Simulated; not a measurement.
**PH2Br: one candidate of a structure search**

Where does this trial cell of PH2Br go when cell and atoms are let free?

Method: DFT PBE+D3(BJ), scalar-relativistic, plane waves, PAW.

**1. The system as given**

It takes space group P4/mmm (No. 123, tetragonal). The conventional cell has a = 2.937 Å, b = 2.937 Å, c = 7.983 Å, α = 90.00°, β = 90.00°, γ = 90.00°. H (site symmetry 4mm) is surrounded by 4 Br at 2.86 Å and 4 P at 2.90 Å and 4 H at 2.94 Å. P (site symmetry 4/mmm) has 8 H at 2.90 Å and 4 P at 2.94 Å as nearest neighbours. Around Br (site symmetry 4/mmm) lie 8 H at 2.86 Å and 4 Br at 2.94 Å.

As a file:

```
H P Br
1.0
     2.93671    0.00000    0.00000
     0.00000    2.93671    0.00000
     0.00000    0.00000    7.98265
H P Br
2 1 1
Direct
  0.50000 0.50000 0.24591
  0.50000 0.50000 0.75409
  0.00000 0.00000 0.50000
  0.00000 0.00000 0.00000
```

Recipe of the guess: species swapped into a database cell of FeNiPt2 (P4/mmm, No. 123), with Br on the Fe sites, P on the Ni sites and H on the Pt sites. Its size is a rough estimate.

**2. A first look at the guess**

File input.yaml:

```yaml
crystal:
  lattice:
    - [2.9367143, 0.0, 0.0]
    - [0.0, 2.9367143, 0.0]
    - [0.0, 0.0, 7.98264666]
  atoms:
    - { symbol: H, position: [0.5, 0.5, 0.24590901] }
    - { symbol: H, position: [0.5, 0.5, 0.75409099] }
    - { symbol: P, position: [0.0, 0.0, 0.5] }
    - { symbol: Br, position: [0.0, 0.0, 0.0] }
basis:
  ecutwfc: 420
kpoints:
  mp_grid: { grid: [6, 6, 2] }
hamiltonian:
  xc: pbe
  dispersion: d3bj
scf:
  occupations: { method: gaussian, width: 0.1 }
  lower_state_search: "off"
output:
  forces: true
  stress: true
  eigenvalues: true
```

The run is started by

```bash
$ dft run input.yaml --threads 1 --pin off --max-ram 2560MiB --backend cpu --events-out ev --progress --plain --runs-dir out
```

The program printed, cut to the lines that bear on the results:

```text
[...]
SCF converged after 6 iterations
Free energy (F): -3565.201195 eV
[...]
E sigma→0 (E₀):  -3565.194106 eV
Entropy (-TS):   -0.014179 eV (-3.545 meV/atom)
Fermi energy:    2.582593 eV
[...]
--- Forces (eV/Å), atoms counted from 1 ---
  atom   1  H      0.00000000     0.00000000     0.69813536
  atom   2  H      0.00000000     0.00000000    -0.69813536
  atom   3  P      0.00000000     0.00000000     0.00000000
  atom   4  Br     0.00000000     0.00000000     0.00000000
[...]
--- Stress (GPa, compression-positive) ---
      -10.615918       0.000000       0.000000
        0.000000     -10.615918       0.000000
        0.000000       0.000000     -11.825059
  P = ⅓ Tr σ = -11.0190 GPa (-110.190 kbar)
--- Band table (eV; the first three rows and the last of 20) ---
  k-point 0: bands = ["-13.2495", "-8.6985", "-2.8064", "0.5547", "1.0512", "3.1155", "3.1155", "5.1257", "5.6233", "5.6233", "10.5273"]
[...]
```

Run time: 1 s. Hardware: 1 thread of Arm Neoverse V2, shared host; peak memory 0.28 GiB.

From the probe: pressure -11.0 GPa, largest force 0.70 eV/Å, gap on this mesh none (metal). A guess like this is first relaxed loosely on the coarse mesh.

**3. Coarse relaxation**

Edit input.yaml of step 2 so:

```diff
@@ -24 +24,6 @@
   eigenvalues: true
+relax:
+  adjacent_minimum: "off"
+  f_tol: 0.04
+  max_steps: 70
+  cell: { stress_tol: 0.4 }
```

The run is started by

```bash
$ dft run input.yaml --threads 1 --pin off --max-ram 2560MiB --backend cpu --events-out ev --progress --plain --runs-dir out
```

The program printed:

```text
Warning: RAYON_NUM_THREADS=1 ignored (pool sized by the plan → 1); use --threads N
Engine: dft, aarch64-unknown-linux-gnu
Pseudopotentials: kind: paw
Pseudopotential: H, paw, valence charge 1, recommended cutoff 420 eV (normal), H.paw
Pseudopotential: P, paw, valence charge 5, recommended cutoff 420 eV (normal), P.paw
Pseudopotential: Br, paw, valence charge 7, recommended cutoff 420 eV (normal), Br.paw
Functional definition: PBE
  parameter kappa = 0.804
  parameter beta = 0.06672455060314922
  exchange = pbe_x(kappa = kappa, mu = beta*pi^2/3)
  correlation = pbe_c(beta = beta)
Crystal: 4 atoms, lattice volume = 68.845 Å³
Basis set: ecut = 420 eV, 1327 PW (Γ), exchange–correlation on 40×40×108 points (8 copies of the dense FFT grid, shifted against one another)
Bands: 11, of which v1, the nominal top of the filled ones, is band 7 counted from 1 (6 counted from 0)
Symmetry: 16 space group operations
Space group: P4/mmm (ITA 123), of the structure as read, at distance tolerance 4.1e-5 Å
k-points: 20 of 72
Non-local potential: H, projectors of the file, l = 0: 2, l = 1: 1
Non-local potential: P, projectors of the file, l = 0: 2, l = 1: 2, l = 2: 2
Non-local potential: Br, projectors of the file, l = 0: 2, l = 1: 2, l = 2: 2
PAW form: soft (Blöchl's): semilocal exchange-correlation on the pseudo side does not see the compensation charge
PAW one-centre angular grid: H, 110 points (default); XC on 64 Gauss nodes
PAW one-centre angular grid: P, 110 points (default); XC on 64 Gauss nodes
PAW one-centre angular grid: Br, 110 points (default); XC on 64 Gauss nodes
Initial density: superposition of atomic densities (neutral atoms: chi_scale 0, normalization atom), corrected by the library's trained network
Initial wavefunctions: pseudopotential atomic-orbital guess
Functional: x = pbe(κ = 0.804, μ = 0.2195149727645171), c = pbe(β = 0.06672455060314922)
SCF iter   1: F=—  HF=-3565.213787 eV  |F-HF|=—  |Δ(HF+E_count)|=         —  Δρ=6.59e-3  dr2=5.15e-2  ethr=1.77e-3  ⟨swp⟩=6.7  Hψ=1508  notcnv=0
preconditioner: auto → none  [metal: Δε(μ)=0.017 eV  Ē_g=8.180 eV  σ=0.100 eV  W_gap=0.10  n_scr=4 (ndim 8)  ℏωp=16.7 eV  f_vac=0.000  D(μ)=3.21/eV (n_scr^D=26)  sad-step TF]
SCF iter   2: F=—  HF=-3565.209125 eV  |F-HF|=—  |Δ(HF+E_count)|=   4.66e-3  Δρ=4.20e-3  dr2=2.95e-2  ethr=3.68e-4  ⟨swp⟩=1.6  Hψ=405  notcnv=0
SCF iter   3: F=—  HF=-3565.201293 eV  |F-HF|=—  |Δ(HF+E_count)|=   7.83e-3  Δρ=1.06e-3  dr2=9.48e-4  ethr=2.10e-4  ⟨swp⟩=2.5  Hψ=333  notcnv=0
SCF iter   4: F=—  HF=-3565.201189 eV  |F-HF|=—  |Δ(HF+E_count)|=   1.03e-4  Δρ=2.29e-4  dr2=3.58e-5  ethr=6.77e-6  ⟨swp⟩=1.7  Hψ=336  notcnv=0
SCF iter   5: F=—  HF=-3565.201195 eV  |F-HF|=—  |Δ(HF+E_count)|=   5.59e-6  Δρ=4.46e-5  dr2=2.21e-6  ethr=2.56e-7  ⟨swp⟩=2.5  Hψ=374  notcnv=0
SCF iter   6: F=-3565.201195 eV  HF=-3565.201195 eV  |F-HF|=2.00e-8  |Δ(HF+E_count)|=   3.30e-7  Δρ=9.47e-6  dr2=4.50e-8  ethr=7.14e-10  ⟨swp⟩=6.8  Hψ=1494  notcnv=0
SCF 1 converged in 6 iterations: F = -3565.201195 eV  dr2 = 4.50e-8
relax step   1: F+E_penalty+E_count = -3565.20119521 eV  Δ(F+E_penalty+E_count) = +0.000e0 eV  max|allowed force component| = 6.981e-1 eV/Å  Δτ_max = 0.0000 Å  P = -11.019 GPa  Ω = 68.845 Å³  (6 SCF iters, dr2 threshold 1.00e-7 eV, accepted)
Crystal: 4 atoms, lattice volume = 60.622 Å³
Basis set: ecut = 420 eV, 1221 PW (Γ), exchange–correlation on 40×40×108 points (8 copies of the dense FFT grid, shifted against one another)
Initial density: handed on by an earlier stage of this run
Initial wavefunctions: those handed on with the density
SCF iter   1: F=—  HF=-3565.976532 eV  |F-HF|=—  |Δ(HF+E_count)|=         —  Δρ=1.18e-2  dr2=6.44e-1  ethr=3.10e-3  ⟨swp⟩=5.7  Hψ=1470  notcnv=0
preconditioner: auto → none  [metal: Δε(μ)=0.087 eV  Ē_g=8.528 eV  σ=0.100 eV  W_gap=0.46  n_scr=4 (ndim 8)  ℏωp=17.8 eV  f_vac=0.000  D(μ)=2.04/eV (n_scr^D=16)]
SCF iter   2: F=—  HF=-3565.929390 eV  |F-HF|=—  |Δ(HF+E_count)|=   4.71e-2  Δρ=2.59e-3  dr2=9.75e-3  ethr=3.10e-3  ⟨swp⟩=1.1  Hψ=385  notcnv=0
SCF iter   3: F=—  HF=-3565.927635 eV  |F-HF|=—  |Δ(HF+E_count)|=   1.76e-3  Δρ=1.16e-3  dr2=1.20e-3  ethr=6.96e-5  ⟨swp⟩=1.7  Hψ=274  notcnv=0
SCF iter   4: F=—  HF=-3565.927661 eV  |F-HF|=—  |Δ(HF+E_count)|=   2.61e-5  Δρ=2.47e-4  dr2=4.81e-5  ethr=8.59e-6  ⟨swp⟩=2.5  Hψ=361  notcnv=0
SCF iter   5: F=—  HF=-3565.927646 eV  |F-HF|=—  |Δ(HF+E_count)|=   1.51e-5  Δρ=5.29e-5  dr2=1.70e-6  ethr=3.44e-7  ⟨swp⟩=2.6  Hψ=348  notcnv=0
SCF iter   6: F=-3565.927647 eV  HF=-3565.927647 eV  |F-HF|=5.10e-9  |Δ(HF+E_count)|=   9.99e-7  Δρ=8.96e-6  dr2=3.91e-8  ethr=2.86e-9  ⟨swp⟩=8.8  Hψ=1386  notcnv=0
SCF 2 converged in 6 iterations: F = -3565.927647 eV  dr2 = 3.91e-8
relax step   2: F+E_penalty+E_count = -3565.92764709 eV  Δ(F+E_penalty+E_count) = -7.265e-1 eV  max|allowed force component| = 1.068e0 eV/Å  Δτ_max = 0.1275 Å  P = -8.795 GPa  Ω = 60.622 Å³  energy of the carried Pulay correction = +2.876e-3 eV  (6 SCF iters, dr2 threshold 4.00e-7 eV, accepted)
Crystal: 4 atoms, lattice volume = 54.363 Å³
Basis set: ecut = 420 eV, 1077 PW (Γ), exchange–correlation on 40×40×108 points (8 copies of the dense FFT grid, shifted against one another)
SCF iter   1: F=—  HF=-3566.694949 eV  |F-HF|=—  |Δ(HF+E_count)|=         —  Δρ=1.32e-2  dr2=5.41e-1  ethr=3.10e-3  ⟨swp⟩=6.0  Hψ=1552  notcnv=0
preconditioner: auto → none  [metal: Δε(μ)=0.071 eV  Ē_g=9.091 eV  σ=0.100 eV  W_gap=0.39  n_scr=4 (ndim 8)  ℏωp=18.8 eV  f_vac=0.000  D(μ)=1.73/eV (n_scr^D=8)]
SCF iter   2: F=—  HF=-3566.633016 eV  |F-HF|=—  |Δ(HF+E_count)|=   6.19e-2  Δρ=3.25e-3  dr2=2.07e-2  ethr=3.10e-3  ⟨swp⟩=1.1  Hψ=383  notcnv=0
SCF iter   3: F=—  HF=-3566.630293 eV  |F-HF|=—  |Δ(HF+E_count)|=   2.72e-3  Δρ=1.16e-3  dr2=1.40e-3  ethr=1.48e-4  ⟨swp⟩=1.4  Hψ=249  notcnv=0  defer=2
SCF iter   4: F=—  HF=-3566.630328 eV  |F-HF|=—  |Δ(HF+E_count)|=   3.43e-5  Δρ=5.34e-4  dr2=5.57e-4  ethr=1.00e-5  ⟨swp⟩=2.6  Hψ=360  notcnv=0  defer=2
SCF iter   5: F=—  HF=-3566.630283 eV  |F-HF|=—  |Δ(HF+E_count)|=   4.49e-5  Δρ=8.54e-5  dr2=1.36e-5  ethr=3.98e-6  ⟨swp⟩=1.1  Hψ=215  notcnv=0  defer=2
SCF iter   6: F=—  HF=-3566.630268 eV  |F-HF|=—  |Δ(HF+E_count)|=   1.44e-5  Δρ=1.87e-5  dr2=1.60e-7  ethr=2.86e-9  ⟨swp⟩=7.5  Hψ=1498  notcnv=0
SCF iter   7: F=-3566.630268 eV  HF=-3566.630268 eV  |F-HF|=1.97e-9  |Δ(HF+E_count)|=   4.45e-8  Δρ=5.86e-6  dr2=1.67e-8  ethr=1.14e-9  ⟨swp⟩=3.0  Hψ=826  notcnv=0
SCF 3 converged in 7 iterations: F = -3566.630268 eV  dr2 = 1.67e-8
relax step   3: F+E_penalty+E_count = -3566.63026829 eV  Δ(F+E_penalty+E_count) = -7.026e-1 eV  max|allowed force component| = 1.241e0 eV/Å  Δτ_max = 0.1629 Å  P = -6.169 GPa  Ω = 54.363 Å³  energy of the carried Pulay correction = +5.324e-3 eV  (7 SCF iters, dr2 threshold 4.00e-7 eV, accepted)
[... 13 lines left out ...]
relax step   4: F+E_penalty+E_count = -3567.23448565 eV  Δ(F+E_penalty+E_count) = -6.042e-1 eV  max|allowed force component| = 1.125e0 eV/Å  Δτ_max = 0.1950 Å  P = -2.128 GPa  Ω = 49.573 Å³  energy of the carried Pulay correction = +7.373e-3 eV  (9 SCF iters, dr2 threshold 4.00e-7 eV, accepted)
[... 13 lines left out ...]
relax step   5: F+E_penalty+E_count = -3567.62393562 eV  Δ(F+E_penalty+E_count) = -3.894e-1 eV  max|allowed force component| = 7.712e-1 eV/Å  Δτ_max = 0.1956 Å  P = +0.645 GPa  Ω = 47.450 Å³  energy of the carried Pulay correction = +8.335e-3 eV  (8 SCF iters, dr2 threshold 4.00e-7 eV, accepted)
[... 13 lines left out ...]
relax step   6: F+E_penalty+E_count = -3567.77783119 eV  Δ(F+E_penalty+E_count) = -1.539e-1 eV  max|allowed force component| = 1.016e-1 eV/Å  Δτ_max = 0.1908 Å  P = +1.331 GPa  Ω = 46.782 Å³  energy of the carried Pulay correction = +8.644e-3 eV  (8 SCF iters, dr2 threshold 4.00e-7 eV, accepted)
[... 11 lines left out ...]
relax step   7: F+E_penalty+E_count = -3567.78479238 eV  Δ(F+E_penalty+E_count) = -6.961e-3 eV  max|allowed force component| = 7.210e-2 eV/Å  Δτ_max = 0.0193 Å  P = +1.105 GPa  Ω = 47.150 Å³  energy of the carried Pulay correction = +8.473e-3 eV  (6 SCF iters, dr2 threshold 4.00e-7 eV, accepted)
[... 11 lines left out ...]
relax step   8: F+E_penalty+E_count = -3567.79808678 eV  Δ(F+E_penalty+E_count) = -1.329e-2 eV  max|allowed force component| = 1.728e-3 eV/Å  Δτ_max = 0.0657 Å  P = +0.280 GPa  Ω = 48.730 Å³  energy of the carried Pulay correction = +7.750e-3 eV  (6 SCF iters, dr2 threshold 4.00e-7 eV, accepted)
[... 12 lines left out ...]
relax step   9: F+E_penalty+E_count = -3567.79858056 eV  Δ(F+E_penalty+E_count) = -4.938e-4 eV  max|allowed force component| = 2.310e-3 eV/Å  Δτ_max = 0.0096 Å  P = +0.082 GPa  Ω = 49.109 Å³  energy of the carried Pulay correction = +7.580e-3 eV  (6 SCF iters, dr2 threshold 4.00e-7 eV, accepted)
Basis set: ecut = 420 eV, 971 PW (Γ), exchange–correlation on 40×40×90 points (8 copies of the dense FFT grid, shifted against one another)
Initial wavefunctions: pseudopotential atomic-orbital guess (no wavefunctions were taken with the density)
iter 1 solved again at ethr=8.25e-7 eV; its pass at ethr=3.10e-3 eV (dr2=1.16e-4 eV) is discarded
SCF iter   1: F=—  HF=-3567.794481 eV  |F-HF|=—  |Δ(HF+E_count)|=         —  Δρ=3.78e-4  dr2=1.13e-5  ethr=8.25e-7  ⟨swp⟩=3.6  Hψ=2338  notcnv=0
preconditioner: auto → none  [insulator: Δε(μ)=0.178 eV  Ē_g=10.197 eV  σ=0.100 eV  W_gap=0.51  n_scr=4 (ndim 8)  ℏωp=19.8 eV  f_vac=0.000  D(μ)=2.70/eV (n_scr^D=26)  ε∞_Penn≈4.8]
SCF iter   2: F=—  HF=-3567.794527 eV  |F-HF|=—  |Δ(HF+E_count)|=   4.60e-5  Δρ=1.88e-4  dr2=2.15e-6  ethr=8.06e-8  ⟨swp⟩=2.4  Hψ=299  notcnv=0
SCF iter   3: F=—  HF=-3567.794541 eV  |F-HF|=—  |Δ(HF+E_count)|=   1.39e-5  Δρ=1.93e-5  dr2=1.17e-7  ethr=1.54e-8  ⟨swp⟩=2.1  Hψ=333  notcnv=0
iter 4 did not close the SCF: its close was put off for the readings that it lacked (scf_convergence_deferred on its scf_iter line)
SCF iter   4: F=-3567.794541 eV  HF=-3567.794541 eV  |F-HF|=9.67e-10  |Δ(HF+E_count)|=   1.34e-7  Δρ=2.08e-6  dr2=1.95e-9  ethr=8.39e-10  ⟨swp⟩=2.5  Hψ=337  notcnv=0
iter 5 did not close the SCF: its close was put off for the readings that it lacked (scf_convergence_deferred on its scf_iter line)
SCF iter   5: F=-3567.794541 eV  HF=-3567.794541 eV  |F-HF|=6.64e-11  |Δ(HF+E_count)|=   2.47e-9  Δρ=5.02e-7  dr2=1.92e-10  ethr=1.39e-11  ⟨swp⟩=2.1  Hψ=346  notcnv=0
SCF iter   6: F=-3567.794541 eV  HF=-3567.794541 eV  |F-HF|=2.91e-11  |Δ(HF+E_count)|=  5.64e-11  Δρ=1.39e-7  dr2=3.57e-11  ethr=1.37e-12  ⟨swp⟩=3.7  Hψ=1078  notcnv=0
SCF 10 converged in 6 iterations: F = -3567.794541 eV  dr2 = 3.57e-11
relax step  10: F+E_penalty+E_count = -3567.79454146 eV  Δ(F+E_penalty+E_count) = +4.039e-3 eV  max|allowed force component| = 2.207e-3 eV/Å  Δτ_max = 0.0000 Å  P = +0.032 GPa  Ω = 49.109 Å³  stress off target by 1.82e-1 GPa  SCF on the basis re-selected at this cell (its energy is not comparable with the rows above)  (6 SCF iters)
basis re-selected at this cell: Δ(F+E_penalty+E_count) = +4.039e-3 eV, ΔP = -0.050 GPa vs the last step (what re-selecting the basis moved, of the pressure what is left beyond the Pulay correction that the steps carried, after the strain that the cell walked since its last selection, with what the two solves' SCF thresholds leave and, on support functions, any second-order correction that the steps lacked; it is no measure of the basis error at this ecutwfc). The dense FFT grid was sized anew with the basis: this SCF ran on 20×20×45 points, the steps before it on 20×20×54, so part of this shift can come from that change (see relax.cell in the input reference). This SCF's stress stands 1.82e-1 GPa from its target on what of the cell is left free (relax.cell.stress_tol is 4.00e-1 GPa) and its largest allowed force component is 2.21e-3 eV/Å (relax.f_tol is 4.00e-2 eV/Å): within both
SCF converged after 6 iterations
Free energy (F): -3567.794541 eV
Harris-Foulkes:  -3567.794541 eV  (|F-HF|=2.91e-11)
Internal energy: -3567.781044 eV  (E = F + TS)
E sigma→0 (E₀):  -3567.787793 eV
Entropy (-TS):   -0.013498 eV (-3.374 meV/atom)
Fermi energy:    6.150358 eV
--- Per-component energies (eV) ---
  E_band       = -1.227094
  E_kinetic    = 225.039807
  E_local      = -233.298146  (includes V_loc(G=0)·N_el)
  E_nonlocal   = 106.577240
  E_hartree    = 52.261274
  E_xc         = -340.597094
  E_vxc        = -183.645101  (∫ρ·V_xc dr)
  E_paw        = -2817.034609  (= ΣΔE_a)
  E_vpaw       = -20.421460  (= ΣTr[D̂ρ^β])
  E_aug_tail   = -0.001961  (compensation charges beyond the density's cutoff)
  E_ewald      = -559.883752
  E_disp       = -0.843802  (pairwise vdW)
  E_smearing   = -0.013498  (= −TS)
  E_closure    = 0.000000  (closes the sum)
  Σ components = -3567.794541   (vs F -3567.794541, Δ=0.00e0)
--- Forces (eV/Å), atoms counted from 1 ---
  atom   1  H      0.00000000     0.00000000    -0.00220736
  atom   2  H      0.00000000     0.00000000     0.00220736
  atom   3  P      0.00000000     0.00000000     0.00000000
  atom   4  Br    -0.00000000     0.00000000     0.00000000
  max |Σ_I F_I| component: 4.31e-32 eV/Å
--- Stress (GPa, compression-positive) ---
       -0.043865       0.000000       0.000000
        0.000000      -0.043865       0.000000
        0.000000       0.000000       0.182447
  P = ⅓ Tr σ = 0.0316 GPa (0.316 kbar)
--- Band table (eV; the first three rows and the last of 20) ---
  k-point 0: bands = ["-11.1196", "-8.0199", "-0.9641", "3.2040", "7.4139", "7.4139", "8.1342", "9.5976", "9.5976", "11.1535", "13.1604"]
  k-point 1: bands = ["-11.0993", "-8.1059", "0.1188", "1.3895", "7.4254", "7.4254", "8.8532", "9.5691", "9.5691", "12.9369", "13.4176"]
  k-point 2: bands = ["-10.7163", "-7.4911", "-0.4581", "3.5696", "4.3258", "5.1034", "7.7037", "9.4844", "9.9768", "11.3189", "12.2376"]
  k-point 19: bands = ["-6.8963", "-0.4890", "0.9523", "0.9523", "1.9474", "2.2146", "2.2146", "5.3173", "6.8660", "7.3626", "11.3006"]
--- Relaxed structure (9 steps of the walk, 9 accepted, 1 SCFs on fresh bases) ---
  F+E_penalty+E_count = -3567.79454146 eV   max|allowed force component| = 2.207e-3 eV/Å   (the final SCF, on the basis selected at the relaxed cell)
  cell:  # Å, volume = 49.1092 Å³
    - [2.703134879654569, 1.5266238158321303e-33, 0.0]
    - [1.5266238158321303e-33, 2.703134879654569, 0.0]
    - [0.0, 0.0, 6.720900555272275]
  atoms:
    - { symbol: H, position: [0.5, 0.5, 0.36696904679653003] }
    - { symbol: H, position: [0.5, 0.5, 0.6330309532034697] }
    - { symbol: P, position: [4.476679539305701e-35, 1.7932335779765325e-36, 0.4999999999999999] }
    - { symbol: Br, position: [-9.869189084506558e-35, -6.404405635630474e-36, 3.8029568541111043e-19] }
```

It took 11 s on 1 thread of Arm Neoverse V2, shared host; peak memory 0.3 GiB.

The steps of the relaxation:

| step | E - E(step 1) (eV/cell) | largest force component (eV/Å) | pressure (GPa) | volume (Å³) |
| --- | --- | --- | --- | --- |
| 1 | 0.0000 | 0.6981 | -11.02 | 68.84 |
| 2 | -0.7265 | 1.0675 | -8.79 | 60.62 |
| 3 | -1.4291 | 1.2410 | -6.17 | 54.36 |
| 4 | -2.0333 | 1.1250 | -2.13 | 49.57 |
| 5 | -2.4227 | 0.7712 | 0.64 | 47.45 |
| 6 | -2.5766 | 0.1016 | 1.33 | 46.78 |
| 7 | -2.5836 | 0.0721 | 1.10 | 47.15 |
| 8 | -2.5969 | 0.0017 | 0.28 | 48.73 |
| 9 | -2.5974 | 0.0023 | 0.08 | 49.11 |
| 10 | -2.5933 | 0.0022 | 0.03 | 49.11 |

Step 1 is the start. Step 10 repeats the geometry before it on a plane-wave basis chosen anew for that cell, so its energy need not be comparable with the rows above.

|  | before | after | change |
| --- | --- | --- | --- |
| a (Å) | 2.937 | 2.703 | -8.0 % |
| b (Å) | 2.937 | 2.703 | -8.0 % |
| c (Å) | 7.983 | 6.721 | -15.8 % |
| volume (Å³/atom) | 17.21 | 12.28 | -28.7 % |
| shortest distance (Å) | 2.858 | 1.788 | -37.4 % |
| space group (0.01 Å) | P4/mmm | P4/mmm | same |

Forces and stress were held to the start's 16 operations: a distortion of lower symmetry was not tested.

**4. Another rough relaxation**

The end of the coarse run is made exact in the group found at a tolerance of 0.06 Å and reduced to its primitive cell.

File input.yaml:

```yaml
crystal:
  lattice:
    - [2.7031348797, 0.0, 0.0]
    - [0.0, 2.7031348797, 0.0]
    - [0.0, 0.0, 6.7209005553]
  atoms:
    - { symbol: H, position: [0.5, 0.5, 0.3669690468] }
    - { symbol: H, position: [0.5, 0.5, 0.6330309532] }
    - { symbol: P, position: [0.0, 0.0, 0.5] }
    - { symbol: Br, position: [0.0, 0.0, 0.0] }
basis:
  ecutwfc: 420
kpoints:
  mp_grid: { grid: [6, 6, 4] }
hamiltonian:
  xc: pbe
  dispersion: d3bj
scf:
  occupations: { method: gaussian, width: 0.1 }
  lower_state_search: "off"
output:
  forces: true
  stress: true
  eigenvalues: true
relax:
  adjacent_minimum: "off"
  f_tol: 0.04
  max_steps: 70
  cell: { stress_tol: 0.4 }
```

The run is started by

```bash
$ dft run input.yaml --threads 1 --pin off --max-ram 2560MiB --backend cpu --events-out ev --progress --plain --runs-dir out
```

The program printed, cut to the lines that bear on the results:

```text
[...]
relax step   4: F+E_penalty+E_count = -3567.79765819 eV  Δ(F+E_penalty+E_count) = -1.546e-3 eV  max|allowed force component| = 6.343e-3 eV/Å  Δτ_max = 0.0000 Å  P = -0.135 GPa  Ω = 51.306 Å³  stress off target by 1.42e-1 GPa  SCF on the basis re-selected at this cell (its energy is not [...]
SCF converged after 6 iterations
Free energy (F): -3567.797658 eV
[...]
E sigma→0 (E₀):  -3567.793222 eV
Entropy (-TS):   -0.008872 eV (-2.218 meV/atom)
Fermi energy:    5.576604 eV
[...]
--- Forces (eV/Å), atoms counted from 1 ---
  atom   1  H     -0.00000000     0.00000000    -0.00634259
  atom   2  H      0.00000000     0.00000000     0.00634259
  atom   3  P     -0.00000000     0.00000000     0.00000000
  atom   4  Br     0.00000000    -0.00000000     0.00000000
[...]
--- Stress (GPa, compression-positive) ---
       -0.132236       0.000000       0.000000
        0.000000      -0.132236       0.000000
        0.000000       0.000000      -0.141904
  P = ⅓ Tr σ = -0.1355 GPa (-1.355 kbar)
--- Band table (eV; the first three rows and the last of 30) ---
  k-point 0: bands = ["-11.5719", "-8.6331", "-1.2093", "2.2605", "7.0361", "7.0361", "7.5228", "9.1158", "9.1158", "10.4839", "12.7655"]
[...]
--- Relaxed structure (3 steps of the walk, 3 accepted, 1 SCFs on fresh bases) ---
  F+E_penalty+E_count = -3567.79765819 eV   max|allowed force component| = 6.343e-3 eV/Å   (the final SCF, on the basis selected at the relaxed cell)
  cell:  # Å, volume = 51.3065 Å³
    - [2.694802549826243, 7.108160720719139e-35, 0.0]
    - [0.0, 2.694802549826243, 0.0]
    - [0.0, 0.0, 7.065102249265304]
  atoms:
    - { symbol: H, position: [0.5, 0.5, 0.37358530066830564] }
    - { symbol: H, position: [0.5, 0.5, 0.6264146993316945] }
    - { symbol: P, position: [7.258391527478083e-34, -8.015401686785613e-35, 0.5000000000000001] }
    - { symbol: Br, position: [-2.1240814469981875e-33, 2.671800562261871e-35, -2.581087849319286e-19] }
```

Run time: 5.1 s. Hardware: 1 thread of Arm Neoverse V2, shared host; peak memory 0.3 GiB.

(Part 1 of 2 ends here.)
